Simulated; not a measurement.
# Ga2O3: a relaxation, part 2 of 3

The task: find the equilibrium cell of Ga2O3.

DFT LDA, scalar-relativistic, plane waves, PAW.

## Step 3: Coarse relaxation

File input.yaml:

```yaml
crystal:
  lattice:
    - [1.410195, -4.697196, 0.0]
    - [1.410195, 4.697196, 0.0]
    - [0.0, 0.0, 7.284028]
  atoms:
    - { symbol: Ga, position: [0.248024, 0.751976, 0.75] }
    - { symbol: Ga, position: [0.751976, 0.248024, 0.25] }
    - { symbol: Ga, position: [0.0, 0.0, 0.0] }
    - { symbol: Ga, position: [0.0, 0.0, 0.5] }
    - { symbol: O, position: [0.363125, 0.636875, 0.425233] }
    - { symbol: O, position: [0.636875, 0.363125, 0.574767] }
    - { symbol: O, position: [0.636875, 0.363125, 0.925233] }
    - { symbol: O, position: [0.363125, 0.636875, 0.074767] }
    - { symbol: O, position: [0.107034, 0.892966, 0.25] }
    - { symbol: O, position: [0.892966, 0.107034, 0.75] }
basis:
  ecutwfc: 420
kpoints:
  mp_grid: { grid: [8, 8, 4] }
hamiltonian:
  xc: lda
scf:
  occupations: { method: gaussian, width: 0.1 }
output:
  forces: true
  stress: true
  eigenvalues: true
relax:
  adjacent_minimum: "off"
  f_tol: 0.05
  max_steps: 80
  cell: { stress_tol: 0.5 }
```

Run with:

```console
> dft run input.yaml --threads 2 --pin off --max-ram 5120MiB --backend cpu --events-out ev --progress --plain --runs-dir out
```

The log of the run:

```text
Warning: RAYON_NUM_THREADS=2 ignored (pool sized by the plan → 2); use --threads N
Engine: dft, x86_64-unknown-linux-gnu
Pseudopotentials: kind: paw
Pseudopotential: Ga, paw, valence charge 13, recommended cutoff 420 eV (normal), Ga.paw
Pseudopotential: O, paw, valence charge 6, recommended cutoff 420 eV (normal), O.paw
Functional definition: SPW92
  exchange = slater_x
  correlation = pw_c
Crystal: 10 atoms, lattice volume = 96.498 Å³
Basis set: ecut = 420 eV, 1887 PW (Γ)
Bands: 54, of which v1, the nominal top of the filled ones, is band 44 counted from 1 (43 counted from 0)
Symmetry: 8 space group operations
Space group: Cmcm (ITA 63), of the structure as read, at distance tolerance 4.6e-5 Å
k-points: 63 of 256
Non-local potential: Ga, projectors of the file, l = 0: 2, l = 1: 2, l = 2: 3, l = 3: 1
Non-local potential: O, projectors of the file, l = 0: 2, l = 1: 2, l = 2: 1
PAW form: soft (Blöchl's): semilocal exchange-correlation on the pseudo side does not see the compensation charge
PAW frozen core: Ga, regenerated for the run's functional, and the local potential with it (the file was generated under x = pbe(κ = 0.804, μ = 0.2195149727645171), c = pbe(β = 0.06672455060314922))
PAW frozen core: O, regenerated for the run's functional, and the local potential with it (the file was generated under x = pbe(κ = 0.804, μ = 0.2195149727645171), c = pbe(β = 0.06672455060314922))
PAW one-centre angular grid: Ga, 590 points (default); XC on 64 Gauss nodes
PAW one-centre angular grid: O, 110 points (default); XC on 64 Gauss nodes
Initial density: superposition of atomic densities (neutral atoms: chi_scale 0, normalization atom), corrected by the library's trained network
Initial wavefunctions: pseudopotential atomic-orbital guess
Functional: x = slater, c = lda
SCF iter   1: F=—  HF=-18161.160051 eV  |F-HF|=—  |Δ(HF+E_count)|=         —  Δρ=1.96e-2  dr2=3.00e-1  ethr=1.77e-3  ⟨swp⟩=5.9  Hψ=12045  notcnv=0  defer=68
preconditioner: auto → Resta (q_TF=auto, 2.687 Å⁻¹)  ε∞=5.2  [insulator: Δε(μ)=0.957 eV  Ē_g=17.278 eV  σ=0.100 eV  W_gap=1.00  n_scr=30 (ndim 8)  ℏωp=35.5 eV  f_vac=0.001  D(μ)=0.00/eV (n_scr^D=0)  ε∞_Penn≈5.2]
SCF iter   2: F=—  HF=-18161.085558 eV  |F-HF|=—  |Δ(HF+E_count)|=   7.45e-2  Δρ=7.50e-3  dr2=5.12e-2  ethr=3.41e-4  ⟨swp⟩=3.0  Hψ=6409  notcnv=0  defer=305
SCF iter   3: F=—  HF=-18161.072152 eV  |F-HF|=—  |Δ(HF+E_count)|=   1.34e-2  Δρ=1.95e-3  dr2=1.66e-3  ethr=5.82e-5  ⟨swp⟩=2.0  Hψ=4246  notcnv=0  defer=305
SCF iter   4: F=—  HF=-18161.071490 eV  |F-HF|=—  |Δ(HF+E_count)|=   6.62e-4  Δρ=6.17e-4  dr2=2.74e-4  ethr=1.89e-6  ⟨swp⟩=2.1  Hψ=4794  notcnv=0  defer=305
SCF iter   5: F=—  HF=-18161.071374 eV  |F-HF|=—  |Δ(HF+E_count)|=   1.16e-4  Δρ=9.69e-5  dr2=4.21e-6  ethr=3.11e-7  ⟨swp⟩=2.1  Hψ=5227  notcnv=0  defer=305
SCF iter   6: F=—  HF=-18161.071374 eV  |F-HF|=—  |Δ(HF+E_count)|=   6.05e-7  Δρ=1.32e-5  dr2=1.48e-7  ethr=4.78e-9  ⟨swp⟩=2.0  Hψ=5531  notcnv=0  defer=305
SCF iter   7: F=-18161.071373 eV  HF=-18161.071373 eV  |F-HF|=6.75e-9  |Δ(HF+E_count)|=   3.43e-8  Δρ=3.22e-6  dr2=8.57e-9  ethr=1.14e-10  ⟨swp⟩=9.6  Hψ=15292  notcnv=0
SCF 1 converged in 7 iterations: F = -18161.071373 eV  dr2 = 8.57e-9
relax step   1: F+E_penalty+E_count = -18161.07137349 eV  Δ(F+E_penalty+E_count) = +0.000e0 eV  max|allowed force component| = 2.911e-1 eV/Å  Δτ_max = 0.0000 Å  P = -14.510 GPa  Ω = 96.498 Å³  (7 SCF iters, dr2 threshold 1.00e-7 eV, accepted)
Crystal: 10 atoms, lattice volume = 92.090 Å³
Basis set: ecut = 420 eV, 1789 PW (Γ)
Initial density: handed on by an earlier stage of this run
Initial wavefunctions: those handed on with the density
iter 1 solved again at ethr=4.57e-5 eV; its pass at ethr=3.10e-3 eV (dr2=4.02e-2 eV) is discarded
SCF iter   1: F=—  HF=-18161.383017 eV  |F-HF|=—  |Δ(HF+E_count)|=         —  Δρ=8.15e-3  dr2=4.07e-2  ethr=4.57e-5  ⟨swp⟩=1.8  Hψ=17053  notcnv=0
preconditioner: auto → Resta (q_TF=auto, 2.708 Å⁻¹)  ε∞=5.2  [insulator: Δε(μ)=1.575 eV  Ē_g=17.810 eV  σ=0.100 eV  W_gap=1.00  n_scr=28 (ndim 8)  ℏωp=36.3 eV  f_vac=0.000  D(μ)=0.00/eV (n_scr^D=0)  ε∞_Penn≈5.2]
SCF iter   2: F=—  HF=-18161.371373 eV  |F-HF|=—  |Δ(HF+E_count)|=   1.16e-2  Δρ=3.19e-3  dr2=7.06e-3  ethr=4.57e-5  ⟨swp⟩=3.0  Hψ=7104  notcnv=0
SCF iter   3: F=—  HF=-18161.369329 eV  |F-HF|=—  |Δ(HF+E_count)|=   2.04e-3  Δρ=1.12e-3  dr2=7.91e-4  ethr=8.02e-6  ⟨swp⟩=3.0  Hψ=6248  notcnv=0
SCF iter   4: F=—  HF=-18161.369034 eV  |F-HF|=—  |Δ(HF+E_count)|=   2.95e-4  Δρ=4.04e-4  dr2=1.10e-4  ethr=8.99e-7  ⟨swp⟩=2.0  Hψ=4662  notcnv=0
SCF iter   5: F=—  HF=-18161.369021 eV  |F-HF|=—  |Δ(HF+E_count)|=   1.30e-5  Δρ=8.82e-5  dr2=5.41e-6  ethr=1.25e-7  ⟨swp⟩=2.0  Hψ=4661  notcnv=0
SCF iter   6: F=-18161.369021 eV  HF=-18161.369021 eV  |F-HF|=2.06e-7  |Δ(HF+E_count)|=   3.02e-7  Δρ=1.49e-5  dr2=1.36e-7  ethr=1.14e-9  ⟨swp⟩=6.2  Hψ=14663  notcnv=0
SCF 2 converged in 6 iterations: F = -18161.369021 eV  dr2 = 1.36e-7
relax step   2: F+E_penalty+E_count = -18161.36902095 eV  Δ(F+E_penalty+E_count) = -2.976e-1 eV  max|allowed force component| = 1.435e-1 eV/Å  Δτ_max = 0.0165 Å  P = -5.593 GPa  Ω = 92.090 Å³  energy of the carried Pulay correction = +3.119e-2 eV  (6 SCF iters, dr2 threshold 1.00e-6 eV, accepted)
Crystal: 10 atoms, lattice volume = 89.420 Å³
Basis set: ecut = 420 eV, 1733 PW (Γ)
iter 1 solved again at ethr=2.44e-5 eV; its pass at ethr=3.10e-3 eV (dr2=2.14e-2 eV) is discarded
SCF iter   1: F=—  HF=-18161.437888 eV  |F-HF|=—  |Δ(HF+E_count)|=         —  Δρ=5.99e-3  dr2=2.10e-2  ethr=2.44e-5  ⟨swp⟩=1.9  Hψ=14666  notcnv=0
preconditioner: auto → Resta (q_TF=auto, 2.721 Å⁻¹)  ε∞=5.2  [insulator: Δε(μ)=1.831 eV  Ē_g=18.069 eV  σ=0.100 eV  W_gap=1.00  n_scr=28 (ndim 8)  ℏωp=36.8 eV  f_vac=0.000  D(μ)=0.00/eV (n_scr^D=0)  ε∞_Penn≈5.2]
SCF iter   2: F=—  HF=-18161.431115 eV  |F-HF|=—  |Δ(HF+E_count)|=   6.77e-3  Δρ=1.68e-3  dr2=1.46e-3  ethr=2.39e-5  ⟨swp⟩=2.4  Hψ=6068  notcnv=0
SCF iter   3: F=—  HF=-18161.430754 eV  |F-HF|=—  |Δ(HF+E_count)|=   3.60e-4  Δρ=8.15e-4  dr2=4.04e-4  ethr=1.66e-6  ⟨swp⟩=1.0  Hψ=3402  notcnv=0
SCF iter   4: F=—  HF=-18161.430646 eV  |F-HF|=—  |Δ(HF+E_count)|=   1.09e-4  Δρ=1.63e-4  dr2=1.51e-5  ethr=4.59e-7  ⟨swp⟩=2.3  Hψ=5524  notcnv=0
SCF iter   5: F=—  HF=-18161.430646 eV  |F-HF|=—  |Δ(HF+E_count)|=   7.19e-7  Δρ=7.44e-5  dr2=4.52e-6  ethr=1.72e-8  ⟨swp⟩=2.0  Hψ=6069  notcnv=0
SCF iter   6: F=-18161.430643 eV  HF=-18161.430643 eV  |F-HF|=6.52e-9  |Δ(HF+E_count)|=   3.66e-6  Δρ=1.54e-5  dr2=1.32e-7  ethr=1.14e-9  ⟨swp⟩=4.2  Hψ=16031  notcnv=0
SCF 3 converged in 6 iterations: F = -18161.430643 eV  dr2 = 1.32e-7
relax step   3: F+E_penalty+E_count = -18161.43064261 eV  Δ(F+E_penalty+E_count) = -6.162e-2 eV  max|allowed force component| = 6.653e-2 eV/Å  Δτ_max = 0.0103 Å  P = +1.017 GPa  Ω = 89.420 Å³  energy of the carried Pulay correction = +5.080e-2 eV  (6 SCF iters, dr2 threshold 1.00e-6 eV, accepted)
Crystal: 10 atoms, lattice volume = 89.736 Å³
Basis set: ecut = 420 eV, 1737 PW (Γ)
iter 1 solved again at ethr=7.11e-7 eV; its pass at ethr=3.10e-3 eV (dr2=6.25e-4 eV) is discarded
SCF iter   1: F=—  HF=-18161.430923 eV  |F-HF|=—  |Δ(HF+E_count)|=         —  Δρ=1.20e-3  dr2=6.32e-4  ethr=7.11e-7  ⟨swp⟩=2.1  Hψ=14155  notcnv=0
preconditioner: auto → Resta (q_TF=auto, 2.719 Å⁻¹)  ε∞=5.2  [insulator: Δε(μ)=1.765 eV  Ē_g=17.988 eV  σ=0.100 eV  W_gap=1.00  n_scr=28 (ndim 8)  ℏωp=36.8 eV  f_vac=0.000  D(μ)=0.00/eV (n_scr^D=0)  ε∞_Penn≈5.2]
SCF iter   2: F=—  HF=-18161.430741 eV  |F-HF|=—  |Δ(HF+E_count)|=   1.82e-4  Δρ=4.53e-4  dr2=6.95e-5  ethr=7.11e-7  ⟨swp⟩=2.3  Hψ=5787  notcnv=0
SCF iter   3: F=—  HF=-18161.430727 eV  |F-HF|=—  |Δ(HF+E_count)|=   1.43e-5  Δρ=1.90e-4  dr2=1.73e-5  ethr=7.90e-8  ⟨swp⟩=1.0  Hψ=3402  notcnv=0
SCF iter   4: F=—  HF=-18161.430723 eV  |F-HF|=—  |Δ(HF+E_count)|=   4.04e-6  Δρ=5.22e-5  dr2=1.85e-6  ethr=1.96e-8  ⟨swp⟩=3.0  Hψ=6519  notcnv=0
SCF iter   5: F=-18161.430722 eV  HF=-18161.430723 eV  |F-HF|=1.31e-7  |Δ(HF+E_count)|=   3.60e-7  Δρ=2.19e-5  dr2=2.73e-7  ethr=1.14e-9  ⟨swp⟩=5.6  Hψ=13707  notcnv=0
SCF 4 converged in 5 iterations: F = -18161.430722 eV  dr2 = 2.73e-7
relax step   4: F+E_penalty+E_count = -18161.43072238 eV  Δ(F+E_penalty+E_count) = -7.977e-5 eV  max|allowed force component| = 4.055e-2 eV/Å  Δτ_max = 0.0054 Å  P = +0.067 GPa  Ω = 89.736 Å³  energy of the carried Pulay correction = +4.845e-2 eV  (5 SCF iters, dr2 threshold 1.00e-6 eV, accepted)
Initial wavefunctions: pseudopotential atomic-orbital guess (no wavefunctions were taken with the density)
iter 1 solved again at ethr=6.46e-8 eV; its pass at ethr=3.10e-3 eV (dr2=5.68e-5 eV) is discarded
SCF iter   1: F=—  HF=-18161.395410 eV  |F-HF|=—  |Δ(HF+E_count)|=         —  Δρ=7.24e-4  dr2=6.80e-5  ethr=6.46e-8  ⟨swp⟩=3.0  Hψ=21873  notcnv=0
preconditioner: auto → Resta (q_TF=auto, 2.719 Å⁻¹)  ε∞=5.2  [insulator: Δε(μ)=1.770 eV  Ē_g=17.993 eV  σ=0.100 eV  W_gap=1.00  n_scr=28 (ndim 8)  ℏωp=36.8 eV  f_vac=0.000  D(μ)=0.00/eV (n_scr^D=0)  ε∞_Penn≈5.2]
SCF iter   2: F=—  HF=-18161.395403 eV  |F-HF|=—  |Δ(HF+E_count)|=   7.24e-6  Δρ=3.58e-4  dr2=2.15e-5  ethr=6.46e-8  ⟨swp⟩=2.0  Hψ=5993  notcnv=0
SCF iter   3: F=—  HF=-18161.395403 eV  |F-HF|=—  |Δ(HF+E_count)|=   1.85e-7  Δρ=1.09e-4  dr2=1.45e-6  ethr=2.45e-8  ⟨swp⟩=2.0  Hψ=5778  notcnv=0
SCF iter   4: F=—  HF=-18161.395406 eV  |F-HF|=—  |Δ(HF+E_count)|=   3.19e-6  Δρ=1.23e-5  dr2=8.35e-8  ethr=1.64e-9  ⟨swp⟩=2.0  Hψ=6060  notcnv=0
SCF iter   5: F=-18161.395406 eV  HF=-18161.395406 eV  |F-HF|=2.62e-9  |Δ(HF+E_count)|=   4.71e-8  Δρ=3.44e-6  dr2=8.64e-9  ethr=1.14e-11  ⟨swp⟩=6.3  Hψ=13701  notcnv=0
SCF 5 converged in 5 iterations: F = -18161.395406 eV  dr2 = 8.64e-9
relax step   5: F+E_penalty+E_count = -18161.39540629 eV  Δ(F+E_penalty+E_count) = +3.532e-2 eV  max|allowed force component| = 3.777e-2 eV/Å  Δτ_max = 0.0000 Å  P = -0.538 GPa  Ω = 89.736 Å³  stress off target by 8.21e-1 GPa  SCF on the basis re-selected at this cell (its energy is not comparable with the rows above)  (5 SCF iters)
basis re-selected at this cell: Δ(F+E_penalty+E_count) = +3.532e-2 eV, ΔP = -0.605 GPa vs the last step (what re-selecting the basis moved, of the pressure what is left beyond the Pulay correction that the steps carried, after the strain that the cell walked since its last selection, with what the two solves' SCF thresholds leave and, on support functions, any second-order correction that the steps lacked; it is no measure of the basis error at this ecutwfc). The dense FFT grid was sized anew with the basis: this SCF ran on 36×36×48 points, the steps before it on 36×36×50, so part of this shift can come from that change (see relax.cell in the input reference). This SCF's stress stands 8.21e-1 GPa from its target on what of the cell is left free (relax.cell.stress_tol is 5.00e-1 GPa) and its largest allowed force component is 3.78e-2 eV/Å (relax.f_tol is 5.00e-2 eV/Å): not within both, so this SCF does not close the relaxation
Crystal: 10 atoms, lattice volume = 89.488 Å³
iter 1 solved again at ethr=1.73e-7 eV; its pass at ethr=3.10e-3 eV (dr2=1.52e-4 eV) is discarded
SCF iter   1: F=—  HF=-18161.397997 eV  |F-HF|=—  |Δ(HF+E_count)|=         —  Δρ=5.18e-4  dr2=1.55e-4  ethr=1.73e-7  ⟨swp⟩=2.0  Hψ=13458  notcnv=0
preconditioner: auto → Resta (q_TF=auto, 2.721 Å⁻¹)  ε∞=5.2  [insulator: Δε(μ)=1.794 eV  Ē_g=18.021 eV  σ=0.100 eV  W_gap=1.00  n_scr=28 (ndim 8)  ℏωp=36.8 eV  f_vac=0.000  D(μ)=0.00/eV (n_scr^D=0)  ε∞_Penn≈5.2]
SCF iter   2: F=—  HF=-18161.397947 eV  |F-HF|=—  |Δ(HF+E_count)|=   4.98e-5  Δρ=1.65e-4  dr2=1.44e-5  ethr=1.73e-7  ⟨swp⟩=2.3  Hψ=5816  notcnv=0
SCF iter   3: F=—  HF=-18161.397943 eV  |F-HF|=—  |Δ(HF+E_count)|=   3.79e-6  Δρ=7.74e-5  dr2=3.79e-6  ethr=1.64e-8  ⟨swp⟩=1.0  Hψ=3402  notcnv=0
SCF iter   4: F=-18161.397942 eV  HF=-18161.397942 eV  |F-HF|=2.18e-7  |Δ(HF+E_count)|=   9.64e-7  Δρ=1.95e-5  dr2=2.33e-7  ethr=1.14e-9  ⟨swp⟩=5.7  Hψ=14348  notcnv=0
SCF 6 converged in 4 iterations: F = -18161.397942 eV  dr2 = 2.33e-7
relax step   6: F+E_penalty+E_count = -18161.39794210 eV  Δ(F+E_penalty+E_count) = -2.536e-3 eV  max|allowed force component| = 2.868e-2 eV/Å  Δτ_max = 0.0012 Å  P = +0.057 GPa  Ω = 89.488 Å³  energy of the carried Pulay correction = +1.909e-3 eV  (4 SCF iters, dr2 threshold 1.00e-6 eV, accepted)
iter 1 solved again at ethr=2.93e-8 eV; its pass at ethr=3.10e-3 eV (dr2=2.57e-5 eV) is discarded
SCF iter   1: F=—  HF=-18161.396009 eV  |F-HF|=—  |Δ(HF+E_count)|=         —  Δρ=4.02e-5  dr2=3.62e-7  ethr=2.93e-8  ⟨swp⟩=3.3  Hψ=21955  notcnv=0
preconditioner: auto → Resta (q_TF=auto, 2.721 Å⁻¹)  ε∞=5.2  [insulator: Δε(μ)=1.792 eV  Ē_g=18.017 eV  σ=0.100 eV  W_gap=1.00  n_scr=28 (ndim 8)  ℏωp=36.8 eV  f_vac=0.000  D(μ)=0.00/eV (n_scr^D=0)  ε∞_Penn≈5.2]
SCF iter   2: F=—  HF=-18161.396008 eV  |F-HF|=—  |Δ(HF+E_count)|=   1.88e-6  Δρ=2.02e-5  dr2=1.05e-7  ethr=4.11e-10  ⟨swp⟩=2.0  Hψ=5276  notcnv=0
SCF iter   3: F=—  HF=-18161.396008 eV  |F-HF|=—  |Δ(HF+E_count)|=   1.74e-8  Δρ=7.74e-6  dr2=2.62e-8  ethr=1.20e-10  ⟨swp⟩=2.9  Hψ=6284  notcnv=0
SCF iter   4: F=-18161.396008 eV  HF=-18161.396008 eV  |F-HF|=4.22e-10  |Δ(HF+E_count)|=   4.83e-9  Δρ=1.60e-6  dr2=1.64e-9  ethr=1.14e-11  ⟨swp⟩=6.0  Hψ=13220  notcnv=0
SCF 7 converged in 4 iterations: F = -18161.396008 eV  dr2 = 1.64e-9
relax step   7: F+E_penalty+E_count = -18161.39600761 eV  Δ(F+E_penalty+E_count) = +1.934e-3 eV  max|allowed force component| = 2.875e-2 eV/Å  Δτ_max = 0.0000 Å  P = +0.039 GPa  Ω = 89.488 Å³  stress off target by 1.71e-1 GPa  SCF on the basis re-selected at this cell (its energy is not comparable with the rows above)  (4 SCF iters)
basis re-selected at this cell: Δ(F+E_penalty+E_count) = +1.934e-3 eV, ΔP = -0.018 GPa vs the last step (what re-selecting the basis moved, of the pressure what is left beyond the Pulay correction that the steps carried, after the strain that the cell walked since its last selection, with what the two solves' SCF thresholds leave and, on support functions, any second-order correction that the steps lacked; it is no measure of the basis error at this ecutwfc). This SCF's stress stands 1.71e-1 GPa from its target on what of the cell is left free (relax.cell.stress_tol is 5.00e-1 GPa) and its largest allowed force component is 2.88e-2 eV/Å (relax.f_tol is 5.00e-2 eV/Å): within both
SCF converged after 4 iterations
Free energy (F): -18161.396008 eV
Harris-Foulkes:  -18161.396008 eV  (|F-HF|=4.22e-10)
Internal energy: -18161.396008 eV  (E = F + TS)
E sigma→0 (E₀):  -18161.396008 eV
Fermi energy:    11.724330 eV
--- Per-component energies (eV) ---
  E_band       = 80.919176
  E_kinetic    = 1522.654364
  E_local      = -7908.287998  (includes V_loc(G=0)·N_el)
  E_nonlocal   = 2043.172628
  E_hartree    = 3581.856406
  E_xc         = -706.484484
  E_vxc        = -790.765940  (∫ρ·V_xc dr)
  E_paw        = -8577.193794  (= ΣΔE_a)
  E_vpaw       = -1949.581516  (= ΣTr[D̂ρ^β])
  E_aug_tail   = 0.014849  (compensation charges beyond the density's cutoff)
  E_ewald      = -8124.623427
  E_core_change = 7.495449  (= ΣΔE_core)
  E_smearing   = -0.000000  (= −TS)
  E_closure    = 0.000000  (closes the sum)
  Σ components = -18161.396008   (vs F -18161.396008, Δ=0.00e0)
--- Forces (eV/Å), atoms counted from 1 ---
  atom   1  Ga     0.00000000     0.02758407    -0.00000000
  atom   2  Ga    -0.00000000    -0.02758407     0.00000000
  atom   3  Ga     0.00000000     0.00000000     0.00000000
  atom   4  Ga    -0.00000000     0.00000000     0.00000000
  atom   5  O     -0.00000000     0.01052011    -0.00331755
  atom   6  O      0.00000000    -0.01052011     0.00331755
  atom   7  O      0.00000000    -0.01052011    -0.00331755
  atom   8  O     -0.00000000     0.01052011     0.00331755
  atom   9  O      0.00000000     0.02875287    -0.00000000
  atom  10  O     -0.00000000    -0.02875287     0.00000000
  max |Σ_I F_I| component: 3.47e-18 eV/Å
--- Stress (GPa, compression-positive) ---
        0.090243      -0.000000      -0.000000
       -0.000000       0.171353       0.000000
       -0.000000       0.000000      -0.144911
  P = ⅓ Tr σ = 0.0389 GPa (0.389 kbar)
--- Band table (eV; the first three rows and the last of 63) ---
  k-point 0: bands = ["-9.0495", "-7.6499", "-7.5535", "-6.7886", "-6.6428", "-6.0648", "-3.1335", "-3.0485", "-2.9843", "-2.9011", "-2.8887", "-2.8725", "-2.8393", "-2.7651", "-2.6973", "-2.6692", "-2.6606", "-2.5752", "-2.5168", "-2.4707", "-2.4287", "-2.3934", "-2.2710", "-2.2603", "-2.2546", "-1.6260", "2.8395", "4.3124", "4.5971", "5.2289", "6.5736", "6.6309", "7.2575", "8.6640", "8.6828", "8.9682", "9.1618", "9.1667", "9.2529", "9.7956", "9.8714", "9.9166", "10.2694", "10.7780", "12.6165", "15.2742", "17.2810", "18.4709", "18.9804", "19.5440", "20.7191", "20.9293", "21.3418", "21.4253"]
  k-point 1: bands = ["-8.9398", "-8.1498", "-7.1420", "-6.8179", "-6.5551", "-6.1301", "-3.1268", "-3.0749", "-2.9413", "-2.8879", "-2.8869", "-2.8761", "-2.8284", "-2.7817", "-2.7770", "-2.7416", "-2.5729", "-2.5512", "-2.5084", "-2.4761", "-2.4016", "-2.3534", "-2.2687", "-2.2571", "-2.2207", "-1.7277", "2.8650", "3.5871", "5.1534", "5.5813", "5.9721", "7.2393", "7.9499", "8.1270", "8.7200", "8.7429", "9.0675", "9.1318", "9.5325", "9.8009", "9.8626", "9.9071", "9.9432", "10.2765", "13.3077", "15.1363", "17.1979", "18.4014", "18.8996", "19.7581", "20.6335", "20.8626", "21.3516", "21.4893"]
  k-point 2: bands = ["-8.6247", "-8.6247", "-6.9124", "-6.9124", "-6.3231", "-6.3231", "-3.1069", "-3.1069", "-2.8821", "-2.8821", "-2.8629", "-2.8629", "-2.8372", "-2.8372", "-2.8035", "-2.8035", "-2.5423", "-2.5423", "-2.4908", "-2.4908", "-2.3574", "-2.3574", "-2.2630", "-2.2630", "-1.9868", "-1.9868", "3.0645", "3.0645", "5.3660", "5.3660", "6.8612", "6.8612", "8.2870", "8.2870", "8.8538", "8.8538", "8.9354", "8.9354", "9.3214", "9.3214", "9.9227", "9.9227", "9.9271", "9.9271", "14.4037", "14.4037", "17.6020", "17.6020", "19.5566", "19.5566", "20.6771", "20.6771", "21.4289", "21.4289"]
  k-point 62: bands = ["-7.9428", "-7.9428", "-7.5948", "-7.5948", "-6.5395", "-6.5395", "-3.1020", "-3.1020", "-2.8961", "-2.8961", "-2.8857", "-2.8857", "-2.8131", "-2.8131", "-2.7879", "-2.7879", "-2.5625", "-2.5625", "-2.4915", "-2.4915", "-2.4004", "-2.4004", "-2.2662", "-2.2662", "-1.9204", "-1.9204", "3.4787", "3.4787", "5.4786", "5.4786", "6.7857", "6.7857", "8.0557", "8.0557", "8.4530", "8.4530", "8.8883", "8.8883", "9.7405", "9.7405", "10.0176", "10.0176", "10.1413", "10.1413", "15.4842", "15.4842", "16.8013", "16.8013", "17.8660", "17.8660", "22.1158", "22.1158", "22.7244", "22.7244"]
--- Relaxed structure (5 steps of the walk, 5 accepted, 2 SCFs on fresh bases) ---
  F+E_penalty+E_count = -18161.39600761 eV   max|allowed force component| = 2.875e-2 eV/Å   (the final SCF, on the basis selected at the relaxed cell)
  cell:  # Å, volume = 89.4882 Å³
    - [1.3811486483006032, -4.589129627728085, 1.4041496020616768e-17]
    - [1.3811486483006032, 4.589129627728085, -1.4041496020616768e-17]
    - [-5.8111114949665706e-33, -2.1774405448710492e-17, 7.059355688732508]
  atoms:
    - { symbol: Ga, position: [0.2486411875630572, 0.7513588124369428, 0.7500000000000001] }
    - { symbol: Ga, position: [0.7513588124369428, 0.2486411875630572, 0.25] }
    - { symbol: Ga, position: [4.385561359846299e-20, -4.385561359846294e-20, 2.3815442169865447e-20] }
    - { symbol: Ga, position: [4.385561359846306e-20, -4.385561359846325e-20, 0.5] }
    - { symbol: O, position: [0.36154694233074913, 0.6384530576692509, 0.42584735314890915] }
    - { symbol: O, position: [0.6384530576692509, 0.36154694233074913, 0.574152646851091] }
    - { symbol: O, position: [0.6384530576692509, 0.36154694233074913, 0.925847353148909] }
    - { symbol: O, position: [0.36154694233074913, 0.6384530576692509, 0.07415264685109094] }
    - { symbol: O, position: [0.10480534254203211, 0.8951946574579681, 0.25] }
    - { symbol: O, position: [0.8951946574579681, 0.10480534254203211, 0.7500000000000001] }
```

Wall time 78 s (2 threads of Intel Xeon at 2.70GHz, shared host); peak memory 0.59 GiB.

The steps of the relaxation:

```
step  E - E(step 1) (eV/cell)  largest force component (eV/Å)  pressure (GPa)  volume (Å³)
   1                   0.0000                          0.2911          -14.51        96.50
   2                  -0.2976                          0.1435           -5.59        92.09
   3                  -0.3593                          0.0665            1.02        89.42
   4                  -0.3593                          0.0406            0.07        89.74
   5                  -0.3240                          0.0378           -0.54        89.74
   6                  -0.3266                          0.0287            0.06        89.49
   7                  -0.3246                          0.0288            0.04        89.49
```

Step 1 is the start. Steps 5, 7 each repeat the geometry before them on a plane-wave basis chosen anew, so the energy can jump there without any move.

Lengths and angles in the start's conventional setting:

|  | before | after | change |
| --- | --- | --- | --- |
| a (Å) | 2.820 | 2.762 | -2.1 % |
| b (Å) | 9.394 | 9.178 | -2.3 % |
| c (Å) | 7.284 | 7.059 | -3.1 % |
| volume (Å³/atom) | 9.65 | 8.95 | -7.3 % |
| shortest distance (Å) | 1.960 | 1.928 | -1.7 % |
| space group (0.01 Å) | Cmcm | Cmcm | same |

The run keeps the 8 symmetry operations of the start, so it could not have lowered the symmetry.

[end of part 2 of 3]
